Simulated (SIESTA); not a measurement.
## Ge under changes of volume

One of the cells (39.829 Å³/atom); the others are scaled copies at fixed shape and fractional positions:

```
Ge
1.0
     4.07723    0.00000    0.00000
    -2.03861    3.53098    0.00000
     0.00000    0.00000   11.06616
Ge
4
Direct
  0.66667 0.33333 0.41485
  0.33333 0.66667 0.91485
  0.00000 0.00000 0.47745
  0.00000 0.00000 0.97745
```

This isn't the form of Ge at room conditions, which is diamond.

| Property | Result |
| --- | --- |
| Program | SIESTA 5.4.2 |
| Functional | PBEsol |
| Potentials or basis | PseudoDojo 0.4 standard (PBEsol files) |
| Basis | DZP (energy shift 0.003 Ry; two zetas on semicore shells) |
| Grid cutoff | 800 Ry |
| Energy shift | 0.003 Ry |
| k mesh | 8 × 8 × 3 |
| Occupations | fermi-dirac, width 0.05 eV |
| Spin | no spin polarisation |

| volume (Å³/atom) | energy over the lowest point (meV/atom) | pressure (GPa) | gap on the mesh (eV) | largest force (eV/Å) |
| --- | --- | --- | --- | --- |
| 36.705 | 2.06 | 0.8 | 0.72 | 0.172 |
| 37.486 | 0.00 | 0.1 | 0.71 | 0.107 |
| 38.267 | 1.44 | -0.6 | 0.70 | 0.041 |
| 39.829 | ? | ? | ? | ? |
| 40.610 | 21.77 | -2.0 | 0.39 | 0.086 |
| 41.391 | 32.80 | -2.4 | 0.29 | 0.135 |

What does the run at 39.829 Å³/atom give?

Energy over the lowest point 12.92 meV/atom; pressure -1.6 GPa; gap on the mesh 0.49 eV; largest force 0.043 eV/Å.

Worked out: A Birch-Murnaghan fit of order 3 (a polynomial in V^(-2/3)) to the other rows has its minimum at 37.54 Å³/atom with B0 = V·E''(V) = 33 GPa and B' = 5.9 at fixed shape and positions, which overstates the stiffness. It gives 12.67 meV/atom at 39.829 Å³/atom, against the run's 12.92, and -dE/dV = -1.7 GPa, against -1.6. A parabola through the other rows of the gap, of slope -5.23 eV per unit of ln V there, gives 0.53 eV, against the run's 0.49.

Energies are extrapolated to zero smearing.

Caveats: an odd mesh through Γ misses points on the zone boundary, where band edges often lie; the basis of atomic orbitals isn't converged, which shifts pressures, moduli and gaps. Spin-orbit coupling on Ge is left out.

Cost: 6 timed runs behind this (PBEsol single point; inputs of 4 atoms) took 84 to 96 s of wall time each (median 89 s), on one thread of Intel Xeon Platinum 8375C (Ice Lake). Launch command of the longest: `siesta Ge.fdf > Ge.out 2>&1`. The hosts were shared with other jobs, which can slow a run.
